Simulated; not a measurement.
# ZrOF2: further runs on a relaxed guess, part 4 of 4

Aim: for this structure of ZrOF2, get the carriers' masses and see how the gap depends on the level of theory.

DFT PBE, scalar-relativistic, plane waves, PAW.

## (7) Level of theory: LDA

input.yaml reads:

```yaml
crystal:
  lattice:
    - [3.9106704806, 0.0, 0.0]
    - [0.0, 4.2311759952, 0.0]
    - [0.0, 0.0, 8.4493717304]
  atoms:
    - { symbol: Zr, position: [0.0, 0.4691213702, 0.4330892414] }
    - { symbol: Zr, position: [0.0, 0.5308786298, 0.9330892414] }
    - { symbol: O, position: [0.5, 0.4175778377, 0.4598132226] }
    - { symbol: O, position: [0.5, 0.5824221623, 0.9598132226] }
    - { symbol: F, position: [0.0, 0.0414391956, 0.9190988102] }
    - { symbol: F, position: [0.0, 0.9585608044, 0.4190988102] }
    - { symbol: F, position: [0.0, 0.5242620014, 0.6877426425] }
    - { symbol: F, position: [0.0, 0.4757379986, 0.1877426425] }
basis:
  ecutwfc: 420
kpoints:
  mp_grid: { grid: [6, 6, 4] }
  band_path:
    path:
      - [[0.0, 0.0, 0.0], [0.5, 0.0, 0.0], [0.5, 0.5, 0.0], [0.0, 0.5, 0.0], [0.0, 0.0, 0.0], [0.0, 0.0, 0.5], [0.5, 0.0, 0.5], [0.5, 0.5, 0.5], [0.0, 0.5, 0.5], [0.0, 0.0, 0.5]]
      - [[0.5, 0.0, 0.0], [0.5, 0.0, 0.5]]
      - [[0.0, 0.5, 0.0], [0.0, 0.5, 0.5]]
      - [[0.5, 0.5, 0.0], [0.5, 0.5, 0.5]]
    npoints: 14
hamiltonian:
  xc: lda
scf:
  occupations: { method: gaussian, width: 0.02 }
  n_extra_bands: 20
output:
  forces: true
  stress: true
  eigenvalues: true
  populations: true
  dos: { projected: true, de: 0.02, nscf_kmesh: { grid: [9, 9, 6] } }
  bader: true
  write_density: true
  write_potential: true
  elf: true
  volumetric_format: npy
```

The run is started by

```
$ dft run input.yaml --threads 1 --pin off --max-ram 2560MiB --backend cpu --events-out ev --progress --plain --runs-dir out
```

Output:

```text
Warning: RAYON_NUM_THREADS=1 ignored (pool sized by the plan → 1); use --threads N
scf.n_extra_bands = 20 over 32 filled bands (N_el = 64.0): the run solves 52 bands
Engine: dft, x86_64-unknown-linux-gnu
Pseudopotentials: kind: paw
Pseudopotential: Zr, paw, valence charge 12, recommended cutoff 420 eV (normal), Zr.paw
Pseudopotential: O, paw, valence charge 6, recommended cutoff 420 eV (normal), O.paw
Pseudopotential: F, paw, valence charge 7, recommended cutoff 420 eV (normal), F.paw
Functional definition: SPW92
  exchange = slater_x
  correlation = pw_c
Crystal: 8 atoms, lattice volume = 139.810 Å³
Basis set: ecut = 420 eV, 2711 PW (Γ)
Bands: 52, of which v1, the nominal top of the filled ones, is band 32 counted from 1 (31 counted from 0)
Symmetry: 4 space group operations
Space group: Pmc21 (ITA 26), of the structure as read, at distance tolerance 5.2e-5 Å
k-points: 48 of 144 (time reversal used)
Non-local potential: Zr, projectors of the file, l = 0: 3, l = 1: 2, l = 2: 2, l = 3: 2
Non-local potential: O, projectors of the file, l = 0: 2, l = 1: 2, l = 2: 1
Non-local potential: F, projectors of the file, l = 0: 2, l = 1: 2, l = 2: 1
PAW form: soft (Blöchl's): semilocal exchange-correlation on the pseudo side does not see the compensation charge
PAW frozen core: Zr, regenerated for the run's functional, and the local potential with it (the file was generated under x = pbe(κ = 0.804, μ = 0.2195149727645171), c = pbe(β = 0.06672455060314922))
PAW frozen core: O, regenerated for the run's functional, and the local potential with it (the file was generated under x = pbe(κ = 0.804, μ = 0.2195149727645171), c = pbe(β = 0.06672455060314922))
PAW frozen core: F, regenerated for the run's functional, and the local potential with it (the file was generated under x = pbe(κ = 0.804, μ = 0.2195149727645171), c = pbe(β = 0.06672455060314922))
PAW one-centre angular grid: Zr, 590 points (default); XC on 64 Gauss nodes
PAW one-centre angular grid: O, 110 points (default); XC on 64 Gauss nodes
PAW one-centre angular grid: F, 110 points (default); XC on 64 Gauss nodes
Initial density: superposition of atomic densities (neutral atoms: chi_scale 0, normalization atom), corrected by the library's trained network
Initial wavefunctions: pseudopotential atomic-orbital guess
Functional: x = slater, c = lda
SCF iter   1: F=—  HF=-12452.249187 eV  |F-HF|=—  |Δ(HF+E_count)|=         —  Δρ=1.55e-2  dr2=2.55e-1  ethr=1.77e-3  ⟨swp⟩=6.0  Hψ=10539  notcnv=0  defer=86
preconditioner: auto → Resta (q_TF=auto, 2.395 Å⁻¹)  ε∞=2.5  [insulator: Δε(μ)=3.560 eV  Ē_g=19.827 eV  σ=0.020 eV  W_gap=1.00  n_scr=38 (ndim 8)  ℏωp=24.3 eV  f_vac=0.270  D(μ)=0.00/eV (n_scr^D=0)  ε∞_Penn≈2.5]
SCF iter   2: F=—  HF=-12452.193343 eV  |F-HF|=—  |Δ(HF+E_count)|=   5.58e-2  Δρ=6.29e-3  dr2=3.34e-2  ethr=3.99e-4  ⟨swp⟩=2.0  Hψ=4068  notcnv=0  defer=598
SCF iter   3: F=—  HF=-12452.185085 eV  |F-HF|=—  |Δ(HF+E_count)|=   8.26e-3  Δρ=2.05e-3  dr2=3.60e-3  ethr=5.21e-5  ⟨swp⟩=2.0  Hψ=3215  notcnv=0  defer=598
SCF iter   4: F=—  HF=-12452.184459 eV  |F-HF|=—  |Δ(HF+E_count)|=   6.26e-4  Δρ=1.19e-3  dr2=1.56e-3  ethr=5.62e-6  ⟨swp⟩=2.0  Hψ=3217  notcnv=0  defer=598
SCF iter   5: F=—  HF=-12452.184099 eV  |F-HF|=—  |Δ(HF+E_count)|=   3.60e-4  Δρ=1.55e-4  dr2=2.90e-5  ethr=2.44e-6  ⟨swp⟩=2.0  Hψ=2772  notcnv=0  defer=598
SCF iter   6: F=—  HF=-12452.184120 eV  |F-HF|=—  |Δ(HF+E_count)|=   2.04e-5  Δρ=4.82e-5  dr2=3.89e-6  ethr=4.52e-8  ⟨swp⟩=2.3  Hψ=3517  notcnv=0  defer=598
SCF iter   7: F=—  HF=-12452.184120 eV  |F-HF|=—  |Δ(HF+E_count)|=   3.53e-7  Δρ=1.13e-5  dr2=2.25e-7  ethr=6.08e-9  ⟨swp⟩=2.1  Hψ=2816  notcnv=0  defer=598
SCF iter   8: F=-12452.184120 eV  HF=-12452.184120 eV  |F-HF|=6.61e-8  |Δ(HF+E_count)|=   3.14e-7  Δρ=1.04e-5  dr2=9.26e-8  ethr=1.56e-10  ⟨swp⟩=14.0  Hψ=17086  notcnv=0
SCF 1 converged in 8 iterations: F = -12452.184120 eV  dr2 = 9.26e-8
NSCF: frozen V_eff on 172 k-points
NSCF: frozen V_eff on 100 k-points
SCF converged after 8 iterations
Free energy (F): -12452.184120 eV
Harris-Foulkes:  -12452.184120 eV  (|F-HF|=6.61e-8)
Internal energy: -12452.184120 eV  (E = F + TS)
E sigma→0 (E₀):  -12452.184120 eV
Fermi energy:    4.235224 eV
--- Per-component energies (eV) ---
  E_band       = -684.514333
  E_kinetic    = 1830.470368
  E_local      = -6078.303902  (includes V_loc(G=0)·N_el)
  E_nonlocal   = 561.546958
  E_hartree    = 2237.164971
  E_xc         = -775.425954
  E_vxc        = -968.184950  (∫ρ·V_xc dr)
  E_paw        = -6739.464980  (= ΣΔE_a)
  E_vpaw       = -504.388192  (= ΣTr[D̂ρ^β])
  E_aug_tail   = 0.013060  (compensation charges beyond the density's cutoff)
  E_ewald      = -3489.572293
  E_core_change = 1.387652  (= ΣΔE_core)
  E_smearing   = -0.000000  (= −TS)
  E_closure    = 0.000000  (closes the sum)
  Σ components = -12452.184120   (vs F -12452.184120, Δ=0.00e0)
--- Forces (eV/Å), atoms counted from 1 ---
  atom   1  Zr     0.00000000     0.03002828    -0.02368501
  atom   2  Zr     0.00000000    -0.03002828    -0.02368501
  atom   3  O      0.00000000     0.07489172    -0.07609092
  atom   4  O      0.00000000    -0.07489172    -0.07609092
  atom   5  F      0.00000000     0.04938317     0.05014420
  atom   6  F      0.00000000    -0.04938317     0.05014420
  atom   7  F      0.00000000    -0.04330637     0.04965926
  atom   8  F      0.00000000     0.04330637     0.04965926
  max |Σ_I F_I| component: 5.51e-5 eV/Å
--- Stress (GPa, compression-positive) ---
       -6.071413       0.000000      -0.000000
        0.000000      -6.373583      -0.000000
       -0.000000      -0.000000      -6.357582
  P = ⅓ Tr σ = -6.2675 GPa (-62.675 kbar)
--- Band table (eV; the first three rows and the last of 48) ---
  k-point 0: bands = ["-45.0615", "-45.0575", "-23.8723", "-23.3259", "-23.3139", "-23.3032", "-23.0800", "-23.0754", "-19.5965", "-19.5630", "-19.5404", "-18.5145", "-12.8695", "-12.8589", "-3.4313", "-1.7193", "-1.6178", "-1.5672", "-1.2189", "-1.2051", "-1.1366", "-0.9665", "-0.8364", "-0.8044", "-0.7939", "-0.6458", "1.8152", "2.0335", "2.0374", "2.1680", "2.2181", "2.3069", "6.1264", "6.3255", "6.6789", "7.0935", "7.4391", "7.4455", "7.9126", "8.3741", "8.7627", "10.2447", "10.6652", "11.5795", "11.7127", "15.0319", "15.4070", "15.8726", "16.8117", "16.8988", "17.1491", "17.3882"]
  k-point 1: bands = ["-45.0609", "-45.0581", "-23.8033", "-23.4167", "-23.3132", "-23.3090", "-23.0794", "-23.0761", "-19.5703", "-19.5637", "-19.4008", "-18.6619", "-12.8679", "-12.8604", "-3.1790", "-1.9038", "-1.6284", "-1.6212", "-1.2120", "-1.1618", "-1.1293", "-0.9888", "-0.8762", "-0.8595", "-0.7859", "-0.6864", "1.8508", "2.0070", "2.0611", "2.1528", "2.2250", "2.2845", "6.2694", "6.3975", "6.6469", "6.9559", "7.4837", "7.6741", "7.8186", "8.5841", "8.6178", "9.8621", "10.7599", "11.4832", "12.1494", "14.2747", "15.6498", "15.8915", "16.7726", "16.8632", "17.2139", "17.3836"]
  k-point 2: bands = ["-45.0595", "-45.0595", "-23.6228", "-23.6228", "-23.3113", "-23.3113", "-23.0777", "-23.0777", "-19.5657", "-19.5657", "-19.0243", "-19.0243", "-12.8641", "-12.8641", "-2.5474", "-2.5474", "-1.6295", "-1.6295", "-1.1521", "-1.1521", "-1.0642", "-1.0642", "-0.9124", "-0.9124", "-0.7528", "-0.7528", "1.9334", "1.9334", "2.1111", "2.1111", "2.2477", "2.2477", "6.5431", "6.5431", "6.6143", "6.6143", "7.6257", "7.6257", "8.1455", "8.1455", "9.2246", "9.2246", "11.0604", "11.0604", "13.1710", "13.1710", "15.8615", "15.8615", "16.6474", "16.6474", "17.4295", "17.4295"]
  k-point 47: bands = ["-45.0487", "-45.0487", "-23.8542", "-23.8542", "-23.6000", "-23.6000", "-23.4282", "-23.4282", "-19.0159", "-19.0159", "-18.5011", "-18.5011", "-11.2893", "-11.2893", "-3.3950", "-3.3950", "-2.5050", "-2.5050", "-1.9531", "-1.9531", "-1.8064", "-1.8064", "-1.3888", "-1.3888", "-0.9394", "-0.9394", "-0.4878", "-0.4878", "1.6049", "1.6049", "1.9313", "1.9313", "7.4407", "7.4407", "8.8494", "8.8494", "9.3827", "9.3827", "10.5091", "10.5091", "11.9932", "11.9932", "12.2648", "12.2648", "13.2854", "13.2854", "13.5131", "13.5131", "15.6349", "15.6349", "15.9288", "15.9288"]
--- Löwdin populations: 8 sites ---
  site symbol       q [e]
     0     Zr     10.3831
     1     Zr     10.3831
     2      O      6.6448
     3      O      6.6448
     4      F      7.4249
     5      F      7.4249
     6      F      7.4247
     7      F      7.4247
  spilling = 0.003827 (of n_electrons = 64.000000)
--- Bader charges: 8 sites ---
  site symbol  charge [e]  shift [e]
     0     Zr      2.6788     0.0016
     1     Zr      2.6788     0.0016
     2      O     -1.1895     0.0015
     3      O     -1.1895     0.0015
     4      F     -0.7448     0.0001
     5      F     -0.7448     0.0001
     6      F     -0.7445     0.0001
     7      F     -0.7445     0.0001
  estimated error of the sums over rays = 1.8e-4 e
```

It took 2 min on 1 thread of AMD EPYC 9R45 (Zen 5), shared host; peak memory 0.9 GiB.

Per atom:

```csv
atom,Löwdin electrons,Bader charge (e),Bader volume (Å³)
Zr1,10.38,+2.68,10.9
Zr2,10.38,+2.68,10.9
O3,6.64,-1.19,19.2
O4,6.64,-1.19,19.2
F5,7.42,-0.74,16.9
F6,7.42,-0.74,16.9
F7,7.42,-0.74,16.9
F8,7.42,-0.74,16.9
```

The Löwdin counts miss 0.24 of the 64 electrons, which the atomic orbitals do not span, so they are no charges.

From bands.tsv, the levels nearest the gap at the path's corners, in eV from the valence-band top:

```
point  band 29  band 30  band 31  band 32  band 33  band 34  band 35  band 36
    Γ    -0.38    -0.25    -0.20    -0.11     3.71     3.91     4.26     4.68
    X    -1.36    -1.28    -1.16    -0.50     3.69     4.68     5.98     6.02
    S    -1.27    -0.50    -0.48    -0.47     4.62     5.45     6.18     6.66
    Y    -0.39    -0.24    -0.19    -0.10     4.28     4.61     4.96     5.36
    Γ    -0.38    -0.25    -0.20    -0.11     3.71     3.91     4.26     4.68
    Z    -0.31    -0.31    -0.17    -0.17     4.13     4.13     4.20     4.20
    U    -1.27    -1.27    -0.81    -0.81     4.19     4.19     6.14     6.14
    R    -0.81    -0.81    -0.48    -0.48     5.02     5.02     6.43     6.43
    T    -0.30    -0.30    -0.16    -0.16     4.64     4.64     4.99     4.99
    Z    -0.31    -0.31    -0.17    -0.17     4.13     4.13     4.20     4.20
    X    -1.36    -1.28    -1.16    -0.50     3.69     4.68     5.98     6.02
    U    -1.27    -1.27    -0.81    -0.81     4.19     4.19     6.14     6.14
    Y    -0.39    -0.24    -0.19    -0.10     4.28     4.61     4.96     5.36
    T    -0.30    -0.30    -0.16    -0.16     4.64     4.64     4.99     4.99
    S    -1.27    -0.50    -0.48    -0.47     4.62     5.45     6.18     6.66
    R    -0.81    -0.81    -0.48    -0.48     5.02     5.02     6.43     6.43
```

Highest filled and lowest empty level along the path:

```
distance (1/Å)  highest filled (eV)  lowest empty (eV)
          0.00                -0.11               3.71
          0.23                 0.00               3.70
          0.46                -0.40               3.67
          0.69                -0.48               3.69
          0.91                -0.49               3.73
          1.12                -0.48               4.03
          1.33                -0.47               4.43
          1.55                -0.47               4.62
          1.78                -0.43               4.60
          2.00                -0.22               4.59
          2.23                -0.04               4.36
          2.46                -0.11               4.27
          2.67                -0.15               4.16
          2.88                -0.14               3.86
          3.09                -0.11               3.71
          3.20                -0.12               3.76
          3.30                -0.14               3.89
          3.41                -0.16               4.09
          3.58                -0.08               4.19
          3.81                -0.23               4.15
          4.04                -0.67               4.17
          4.27                -0.81               4.19
          4.48                -0.80               4.32
          4.69                -0.70               4.67
          4.90                -0.51               4.98
          5.12                -0.47               5.02
          5.35                -0.37               4.96
          5.58                -0.12               4.91
          5.81                -0.16               4.64
          6.02                -0.18               4.57
          6.24                -0.24               4.36
          6.45                -0.18               4.16
          6.58                -0.50               3.69
          6.69                -0.54               3.76
          6.79                -0.64               3.92
          6.90                -0.77               4.13
          6.98                -0.10               4.29
          7.09                -0.11               4.36
          7.19                -0.13               4.49
          7.30                -0.16               4.64
          7.38                -0.48               4.64
          7.48                -0.48               4.73
          7.59                -0.48               4.89
```

Counts of states by energy window (eV from the valence-band top), total and by projection:

```
from  to  total  Zr 4d  O 2p   F 2p
  -5  -4   6.95   0.71  0.16   5.89
  -4  -3  12.89   0.86  0.91  10.95
  -3  -2   2.27   0.19  0.71   1.28
  -2  -1   1.87   0.36  1.29   0.15
  -1   0   8.13   0.75  6.53   0.66
   0   1   0.00   0.00  0.00   0.00
   1   2   0.00   0.00  0.00   0.00
   2   3   0.00   0.00  0.00   0.00
   3   4   0.52   0.49  0.00   0.02
   4   5   4.50   3.91  0.11   0.35
   5   6   4.99   3.60  0.52   0.30
   6   7   4.77   2.89  0.62   0.19
   7   8   2.49   1.13  0.06   0.20
   8   9   2.95   1.09  0.09   0.21
```

Below -5 eV lie 32 or so more states.

Density in a lattice plane of the grid's cell (edges 4.23 and 8.45 Å, at 0.000 of the third edge), which holds Zr and F.

Ten even steps from ' ' (0.01 e/Å³) to '@' (12.40 e/Å³):
```
****..  ..::::--::    ..
%%##::    ::----::    ::
....        ....        
                        
          ..::..        
          --@@##..      
          ::**==..      
                        
                        
..      ..::::..        
**..    ::--::::    ..**
%%::    ::----::    ::##
..        ....        ..
                        
          ::::..        
        ..##@@--        
        ..==**::        
                        
                        
          ..::::..      
```
Columns run along the first of these edges and rows up along the second, over one cell in 12 and 20 even steps from the bottom left corner. Atoms in the plane (fractional): Zr at (0.47, 0.43), Zr at (0.53, 0.93), F at (0.04, 0.92), F at (0.96, 0.42), F at (0.52, 0.69), F at (0.48, 0.19).

ELF in the same plane.

Ten even steps from '0' (0.00) to '9' (0.85):
```
889369249439
779359569449
998216885138
653002321003
000158998400
000389579620
000389899610
000036775100
530013310014
972289983179
893494285398
794496595397
983158861289
630012210026
000489995100
001697598300
001698898300
000157753000
541001331003
997139998228
```
Columns run along the first of these edges and rows up along the second, over one cell in 12 and 20 even steps from the bottom left corner. Atoms in the plane (fractional): Zr at (0.47, 0.43), Zr at (0.53, 0.93), F at (0.04, 0.92), F at (0.96, 0.42), F at (0.52, 0.69), F at (0.48, 0.19).

Both are smooth fields of the valence electrons: close to the nuclei they are not physical.

Outside the cores ELF peaks at 0.84 beside O, off the lines to its neighbours, 0.6 Å from O; 0.82 in the shell around O, 0.6 Å from O; 0.82 in the shell around F, 0.6 Å from F.

## (8) The same system, input altered

input.yaml reads:

```yaml
crystal:
  lattice:
    - [3.9106704806, 0.0, 0.0]
    - [0.0, 4.2311759952, 0.0]
    - [0.0, 0.0, 8.4493717304]
  atoms:
    - { symbol: Zr, position: [0.0, 0.4691213702, 0.4330892414] }
    - { symbol: Zr, position: [0.0, 0.5308786298, 0.9330892414] }
    - { symbol: O, position: [0.5, 0.4175778377, 0.4598132226] }
    - { symbol: O, position: [0.5, 0.5824221623, 0.9598132226] }
    - { symbol: F, position: [0.0, 0.0414391956, 0.9190988102] }
    - { symbol: F, position: [0.0, 0.9585608044, 0.4190988102] }
    - { symbol: F, position: [0.0, 0.5242620014, 0.6877426425] }
    - { symbol: F, position: [0.0, 0.4757379986, 0.1877426425] }
basis:
  ecutwfc: 420
kpoints:
  mp_grid: { grid: [6, 6, 4] }
hamiltonian:
  xc: lda
  hubbard: { sites: [{ species: Zr, l: f, u_eff: 30.0 }] }
scf:
  occupations: { method: gaussian, width: 0.02 }
  max_iter: 100
output:
  forces: true
  eigenvalues: true
  stress: true
```

The run is started by

```
$ dft run input.yaml --threads 1 --pin off --max-ram 2560MiB --backend cpu --events-out ev --progress --plain --runs-dir out
```

Output:

```text
Error: inconsistent input (hamiltonian.hubbard.sites[].l, hamiltonian.hubbard.sites[].shell): the file of Zr doesn't list 4f, and it can't be added: PBE doesn't bind the shell 4f of the free atom, whose level lies at +1.03 eV. Type an atom or ion with it (hamiltonian.pseudopotentials.projection_atoms), take another file or name another shell
```

Run time: 0.17 s. Hardware: 1 thread of AMD EPYC 9R45 (Zen 5), shared host; peak memory 0.097 GiB.

## (9) Diagnosis

Nothing was computed: the input was turned down at the start. Its message: «inconsistent input (hamiltonian.hubbard.sites[].l, hamiltonian.hubbard.sites[].shell): the file of Zr doesn't list 4f, and it can't be added: PBE doesn't bind the shell 4f of the free atom, whose level lies at +1.03 eV ...»

The suspect setting: hamiltonian.hubbard.sites is [{species: Zr, l: f, u_eff: 30.0}]. U was placed on a shell that is absent, full or empty, where it has nothing to correct.

What to do: delete hamiltonian.hubbard.sites.

## (10) Comparison of the levels of theory

| level | gap (eV) | pressure (GPa) | CPU time | against the first |
| --- | --- | --- | --- | --- |
| PBE | 3.80 | 0.0 | 1.8 min | × 1 |
| r2SCAN | 4.29 | -2.3 | 2.7 min | × 1.5 |
| LDA | 3.68 | -6.3 | 2 min | × 1.1 |

All at the geometry relaxed with the first.

## (11) Summary of results

What follows sums up all 4 parts.

```
                                              quantity                                          value
                                     gap over the zone                              3.79 eV, indirect
         valence top, conduction bottom (fractional k)   (0.125, 0.000, 0.000), (0.292, 0.000, 0.000)
                                           hole masses   0.36 to 9.02 m0 along the directions sampled
                                       electron masses   0.92 to 9.09 m0 along the directions sampled
                                          gap (r2SCAN)                  4.29 eV, indirect on the path
                                Bader charges (r2SCAN)                   Zr +2.80, O -1.26, F -0.77 e
                            gap over the zone (r2SCAN)                              4.28 eV, indirect
valence top, conduction bottom (fractional k) (r2SCAN)   (0.125, 0.000, 0.000), (0.286, 0.000, 0.000)
                                  hole masses (r2SCAN)  0.37 to 11.16 m0 along the directions sampled
                              electron masses (r2SCAN)   0.94 to 8.82 m0 along the directions sampled
                                             gap (LDA)                  3.67 eV, indirect on the path
                                   Bader charges (LDA)                   Zr +2.68, O -1.19, F -0.74 e
```

What this shows: The curvatures give 0.92 to 9.09 m0 for electrons and 0.36 to 9.02 m0 for holes. These cover the sampled directions only. The gap runs from 3.68 eV with LDA to 4.29 eV with r2SCAN. At this fixed cell LDA gives -6.3 GPa, so it would relax to a smaller volume.
